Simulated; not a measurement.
# YRh: biaxial against axial strain and further scans

Aim: for YRh, strain the cell in the xy plane and along z independently and map the energy as every Y atom is pushed off its site.

Computed with an electronic-structure code (DFT LDA, scalar-relativistic, plane waves, PAW, unless a step's input says otherwise).

### Step 1. The system as given

It takes space group Pm-3m (No. 221, cubic). The conventional cell has a = 3.407 Å, b = 3.407 Å, c = 3.407 Å, α = 90.00°, β = 90.00°, γ = 90.00°. Around Y (site symmetry m-3m) lie 8 Rh at 2.95 Å. Rh (site symmetry m-3m) has 8 Y at 2.95 Å as nearest neighbours.

Coordinates:

```
CELL_PARAMETERS angstrom
3.40700 0.00000 0.00000
0.00000 3.40700 0.00000
0.00000 0.00000 3.40700
ATOMIC_POSITIONS crystal
Y 0.50000 0.50000 0.50000
Rh 0.00000 0.00000 0.00000
```

Source of the structure: the Crystallography Open Database.

### Step 2. Quick check of gap, pressure and forces

Input file input.yaml:

```yaml
crystal:
  lattice:
    - [3.407, 0.0, 0.0]
    - [0.0, 3.407, 0.0]
    - [0.0, 0.0, 3.407]
  atoms:
    - { symbol: "Y", position: [0.5, 0.5, 0.5] }
    - { symbol: Rh, position: [0.0, 0.0, 0.0] }
basis:
  ecutwfc: 420
kpoints:
  mp_grid: { grid: [6, 6, 6] }
hamiltonian:
  xc: lda
scf:
  occupations: { method: gaussian, width: 0.1 }
output:
  forces: true
  stress: true
  eigenvalues: true
```

Launch:

```
dft run input.yaml --threads 1 --pin off --max-ram 1228MiB --backend cpu --events-out ev --progress --plain --runs-dir out
```

The log of the run, shortened:

```text
Warning: RAYON_NUM_THREADS=1 ignored (pool sized by the plan → 1); use --threads N
[...]
Pseudopotentials: kind: paw
Pseudopotential: Y, paw, valence charge 11, recommended cutoff 420 eV (normal), Y.paw
Pseudopotential: Rh, paw, valence charge 17, recommended cutoff 420 eV (normal), Rh.paw
Functional definition: SPW92
[...]
Crystal: 2 atoms, lattice volume = 39.547 Å³
Basis set: ecut = 420 eV, 751 PW (Γ)
Bands: 18, of which v1, the nominal top of the filled ones, is band 14 counted from 1 (13 counted from 0)
Symmetry: 48 space group operations
Space group: Pm-3m (ITA 221), of the structure as read, at distance tolerance 3.4e-5 Å
k-points: 20 of 216
[...]
SCF iter   1: F=—  HF=-10025.762276 eV  |F-HF|=—  |Δ(HF+E_count)|=         —  Δρ=9.88e-3  dr2=4.39e-2  ethr=1.77e-3  ⟨swp⟩=4.2  Hψ=1461  notcnv=0
[...]
SCF iter   6: F=-10025.757750 eV  HF=-10025.757750 eV  |F-HF|=4.05e-9  |Δ(HF+E_count)|=   1.12e-7  Δρ=7.91e-6  dr2=1.13e-8  ethr=3.57e-10  ⟨swp⟩=5.0  Hψ=1564  notcnv=0
[...]
SCF converged after 6 iterations
Free energy (F): -10025.757750 eV
[...]
E sigma→0 (E₀):  -10025.751897 eV
Entropy (-TS):   -0.011706 eV (-5.853 meV/atom)
Fermi energy:    15.352244 eV
[...]
--- Forces (eV/Å), atoms counted from 1 ---
  atom   1  Y      0.00000000     0.00000000    -0.00000000
  atom   2  Rh    -0.00000000     0.00000000     0.00000000
[...]
--- Stress (GPa, compression-positive) ---
       -6.031270      -0.000000       0.000000
       -0.000000      -6.031270       0.000000
        0.000000       0.000000      -6.031270
  P = ⅓ Tr σ = -6.0313 GPa (-60.313 kbar)
--- Band table (eV; the first three rows and the last of 20) ---
  k-point 0: bands = ["-62.4870", "-30.4591", "-30.4591", "-30.4591", "-26.6498", "-6.5087", "-6.5087", "-6.5087", "9.4258", "11.4386", "11.4386", "13.6857", "13.6857", "13.6857", "17.5500", "17.5500", "21.2631", "21.2631"]
[...]
```

It took 1.4 s on 1 thread of an x86-64 CPU, shared host; peak memory 0.31 GiB.

No relaxation comes first: the listed cell is the starting point.

### Step 3. The reference: the undisturbed cell on the scan's mesh

Changes to input.yaml since step 2:

```diff
@@ -11,3 +11,3 @@
 kpoints:
-  mp_grid: { grid: [6, 6, 6] }
+  mp_grid: { grid: [14, 14, 14] }
 hamiltonian:
@@ -15,3 +15,3 @@
 scf:
-  occupations: { method: gaussian, width: 0.1 }
+  occupations: { method: gaussian, width: 0.15 }
 output:
```

Launch:

```
dft run input.yaml --threads 1 --pin off --max-ram 1228MiB --backend cpu --events-out ev --progress --plain --runs-dir out
```

The log of the run, shortened:

```text
Warning: RAYON_NUM_THREADS=1 ignored (pool sized by the plan → 1); use --threads N
[...]
[... 4 set-up lines as earlier in the session ...]
[...]
Crystal: 2 atoms, lattice volume = 39.547 Å³
Basis set: ecut = 420 eV, 751 PW (Γ)
Bands: 18, of which v1, the nominal top of the filled ones, is band 14 counted from 1 (13 counted from 0)
[... 2 set-up lines as earlier in the session ...]
k-points: 120 of 2744
[...]
SCF iter   1: F=—  HF=-10025.834369 eV  |F-HF|=—  |Δ(HF+E_count)|=         —  Δρ=1.19e-2  dr2=6.97e-2  ethr=1.77e-3  ⟨swp⟩=4.1  Hψ=8717  notcnv=0
[...]
SCF iter   6: F=-10025.826827 eV  HF=-10025.826827 eV  |F-HF|=2.47e-9  |Δ(HF+E_count)|=   9.21e-8  Δρ=5.91e-6  dr2=6.68e-9  ethr=3.57e-10  ⟨swp⟩=5.0  Hψ=9089  notcnv=0
[...]
SCF converged after 6 iterations
Free energy (F): -10025.826827 eV
[...]
E sigma→0 (E₀):  -10025.819363 eV
Entropy (-TS):   -0.014928 eV (-7.464 meV/atom)
Fermi energy:    15.300828 eV
[...]
--- Forces (eV/Å), atoms counted from 1 ---
  atom   1  Y      0.00000000    -0.00000000    -0.00000000
  atom   2  Rh    -0.00000000     0.00000000    -0.00000000
[...]
--- Stress (GPa, compression-positive) ---
       -5.896172      -0.000000       0.000000
       -0.000000      -5.896172       0.000000
        0.000000       0.000000      -5.896172
  P = ⅓ Tr σ = -5.8962 GPa (-58.962 kbar)
--- Band table (eV; the first three rows and the last of 120) ---
  k-point 0: bands = ["-62.5162", "-30.4858", "-30.4858", "-30.4858", "-26.6668", "-6.5245", "-6.5245", "-6.5245", "9.4253", "11.4283", "11.4283", "13.6704", "13.6704", "13.6704", "17.5368", "17.5368", "21.2503", "21.2503"]
[...]
```

Run time: 5.4 s. Hardware: 1 thread of an x86-64 CPU, shared host; peak memory 0.41 GiB.

Reference values: F = -10025.8268 eV; pressure -5.90 GPa; largest force 0.000 eV/Å; gap on the mesh none (metal).

### Step 4. Setting up biaxial against axial strain

The cell is strained by p along both x and y and by q along z, with fractional coordinates fixed.

### Step 5. p = -0.030, q = -0.030

Changes to input.yaml since step 3:

```diff
@@ -2,5 +2,5 @@
   lattice:
-    - [3.407, 0.0, 0.0]
-    - [0.0, 3.407, 0.0]
-    - [0.0, 0.0, 3.407]
+    - [3.30479, 0.0, 0.0]
+    - [0.0, 3.30479, 0.0]
+    - [0.0, 0.0, 3.30479]
   atoms:
```

Launch:

```
dft run input.yaml --threads 1 --pin off --max-ram 1228MiB --backend cpu --events-out ev --progress --plain --runs-dir out
```

The log of the run, shortened:

```text
Warning: RAYON_NUM_THREADS=1 ignored (pool sized by the plan → 1); use --threads N
[...]
[... 4 set-up lines as earlier in the session ...]
[...]
Crystal: 2 atoms, lattice volume = 36.094 Å³
Basis set: ecut = 420 eV, 739 PW (Γ)
Bands: 18, of which v1, the nominal top of the filled ones, is band 14 counted from 1 (13 counted from 0)
[... 1 set-up line as earlier in the session ...]
Space group: Pm-3m (ITA 221), of the structure as read, at distance tolerance 3.3e-5 Å
k-points: 120 of 2744
[...]
SCF iter   1: F=—  HF=-10025.841634 eV  |F-HF|=—  |Δ(HF+E_count)|=         —  Δρ=1.07e-2  dr2=4.34e-2  ethr=1.77e-3  ⟨swp⟩=4.1  Hψ=8755  notcnv=0
[...]
SCF iter   6: F=-10025.836507 eV  HF=-10025.836507 eV  |F-HF|=4.23e-9  |Δ(HF+E_count)|=   1.19e-7  Δρ=6.71e-6  dr2=8.59e-9  ethr=3.57e-10  ⟨swp⟩=4.8  Hψ=8698  notcnv=0
[...]
SCF converged after 6 iterations
Free energy (F): -10025.836507 eV
[...]
E sigma→0 (E₀):  -10025.830037 eV
Entropy (-TS):   -0.012941 eV (-6.471 meV/atom)
Fermi energy:    17.133156 eV
[...]
--- Forces (eV/Å), atoms counted from 1 ---
  atom   1  Y      0.00000000    -0.00000000     0.00000000
  atom   2  Rh    -0.00000000     0.00000000     0.00000000
[...]
--- Stress (GPa, compression-positive) ---
        5.969001       0.000000       0.000000
        0.000000       5.969001       0.000000
        0.000000       0.000000       5.969001
  P = ⅓ Tr σ = 5.9690 GPa (59.690 kbar)
--- Band table (eV; the first three rows and the last of 120) ---
  k-point 0: bands = ["-60.8993", "-28.8794", "-28.8794", "-28.8794", "-24.6989", "-4.5222", "-4.5222", "-4.5222", "10.9650", "12.6601", "12.6601", "15.2379", "15.2379", "15.2379", "19.4539", "19.4539", "23.5629", "23.5629"]
[...]
```

Wall time 4.6 s (1 thread of an x86-64 CPU, shared host); peak memory 0.41 GiB.

### Step 6. At p = -0.030, q = 0.000

Changes to input.yaml since step 5:

```diff
@@ -4,3 +4,3 @@
     - [0.0, 3.30479, 0.0]
-    - [0.0, 0.0, 3.30479]
+    - [0.0, 0.0, 3.407]
   atoms:
```

Launch:

```
dft run input.yaml --threads 1 --pin off --max-ram 1228MiB --backend cpu --events-out ev --progress --plain --runs-dir out
```

The log of the run, shortened:

```text
[...]
SCF converged after 6 iterations
Free energy (F): -10025.860565 eV
[...]
E sigma→0 (E₀):  -10025.855327 eV
Entropy (-TS):   -0.010476 eV (-5.238 meV/atom)
Fermi energy:    16.495778 eV
[...]
--- Forces (eV/Å), atoms counted from 1 ---
  atom   1  Y      0.00000000    -0.00000000     0.00000000
  atom   2  Rh     0.00000000     0.00000000     0.00000000
[...]
--- Stress (GPa, compression-positive) ---
        1.737169       0.000000       0.000000
        0.000000       1.737169       0.000000
        0.000000       0.000000       0.847286
  P = ⅓ Tr σ = 1.4405 GPa (14.405 kbar)
--- Band table (eV; the first three rows and the last of 288) ---
  k-point 0: bands = ["-61.4525", "-29.4352", "-29.4248", "-29.4248", "-25.3732", "-5.2382", "-5.1924", "-5.1924", "10.4313", "12.2190", "12.2633", "14.6516", "14.6516", "14.8162", "18.6284", "18.9451", "22.7584", "22.7584"]
[...]
```

It took 12 s on 1 thread of an x86-64 CPU, shared host; peak memory 0.49 GiB.

### Step 7. p = -0.030, q = 0.030

Changes to input.yaml since step 6:

```diff
@@ -4,3 +4,3 @@
     - [0.0, 3.30479, 0.0]
-    - [0.0, 0.0, 3.407]
+    - [0.0, 0.0, 3.50921]
   atoms:
```

Launch:

```
dft run input.yaml --threads 1 --pin off --max-ram 1228MiB --backend cpu --events-out ev --progress --plain --runs-dir out
```

The log of the run, shortened:

```text
[...]
SCF converged after 6 iterations
Free energy (F): -10025.846676 eV
[...]
E sigma→0 (E₀):  -10025.842571 eV
Entropy (-TS):   -0.008209 eV (-4.105 meV/atom)
Fermi energy:    15.908615 eV
[...]
--- Forces (eV/Å), atoms counted from 1 ---
  atom   1  Y      0.00000000     0.00000000     0.00000000
  atom   2  Rh    -0.00000000    -0.00000000     0.00000000
[...]
--- Stress (GPa, compression-positive) ---
       -1.251519       0.000000       0.000000
        0.000000      -1.251519       0.000000
        0.000000       0.000000      -4.864439
  P = ⅓ Tr σ = -2.4558 GPa (-24.558 kbar)
--- Band table (eV; the first three rows and the last of 288) ---
  k-point 0: bands = ["-61.9730", "-29.9638", "-29.9340", "-29.9340", "-26.0249", "-5.9167", "-5.8382", "-5.8382", "9.9347", "11.7991", "11.8944", "14.1113", "14.1113", "14.4194", "17.8472", "18.4211", "22.0009", "22.0009"]
[...]
```

It took 11 s on 1 thread of an x86-64 CPU, shared host; peak memory 0.49 GiB.

### Step 8. p = 0.000, q = -0.030

Changes to input.yaml since step 7:

```diff
@@ -2,5 +2,5 @@
   lattice:
-    - [3.30479, 0.0, 0.0]
-    - [0.0, 3.30479, 0.0]
-    - [0.0, 0.0, 3.50921]
+    - [3.407, 0.0, 0.0]
+    - [0.0, 3.407, 0.0]
+    - [0.0, 0.0, 3.30479]
   atoms:
```

Launch:

```
dft run input.yaml --threads 1 --pin off --max-ram 1228MiB --backend cpu --events-out ev --progress --plain --runs-dir out
```

The log of the run, shortened:

```text
Warning: RAYON_NUM_THREADS=1 ignored (pool sized by the plan → 1); use --threads N
[...]
[... 4 set-up lines as earlier in the session ...]
[...]
Crystal: 2 atoms, lattice volume = 38.361 Å³
Basis set: ecut = 420 eV, 743 PW (Γ)
Bands: 18, of which v1, the nominal top of the filled ones, is band 14 counted from 1 (13 counted from 0)
Symmetry: 16 space group operations
Space group: P4/mmm (ITA 123), of the structure as read, at distance tolerance 3.4e-5 Å
k-points: 288 of 2744
[...]
SCF iter   1: F=—  HF=-10025.861205 eV  |F-HF|=—  |Δ(HF+E_count)|=         —  Δρ=1.12e-2  dr2=5.47e-2  ethr=1.77e-3  ⟨swp⟩=4.1  Hψ=20923  notcnv=0
[...]
SCF iter   6: F=-10025.855198 eV  HF=-10025.855198 eV  |F-HF|=4.09e-9  |Δ(HF+E_count)|=   1.13e-7  Δρ=6.87e-6  dr2=9.41e-9  ethr=3.57e-10  ⟨swp⟩=5.0  Hψ=21880  notcnv=0
[...]
SCF converged after 6 iterations
Free energy (F): -10025.855198 eV
[...]
E sigma→0 (E₀):  -10025.848963 eV
Entropy (-TS):   -0.012469 eV (-6.235 meV/atom)
Fermi energy:    15.875613 eV
[...]
--- Forces (eV/Å), atoms counted from 1 ---
  atom   1  Y      0.00000000    -0.00000000    -0.00000000
  atom   2  Rh     0.00000000     0.00000000     0.00000000
[...]
--- Stress (GPa, compression-positive) ---
       -3.007772      -0.000000       0.000000
       -0.000000      -3.007772      -0.000000
        0.000000      -0.000000      -1.424566
  P = ⅓ Tr σ = -2.4800 GPa (-24.800 kbar)
--- Band table (eV; the first three rows and the last of 288) ---
  k-point 0: bands = ["-61.9877", "-29.9644", "-29.9644", "-29.9517", "-26.0297", "-5.8904", "-5.8904", "-5.8462", "9.9187", "11.8107", "11.8530", "14.0736", "14.2423", "14.2423", "17.9888", "18.3091", "21.9696", "22.0192"]
[...]
```

Run time: 12 s. Hardware: 1 thread of an x86-64 CPU, shared host; peak memory 0.49 GiB.

(Part 1 of 2 ends here.)
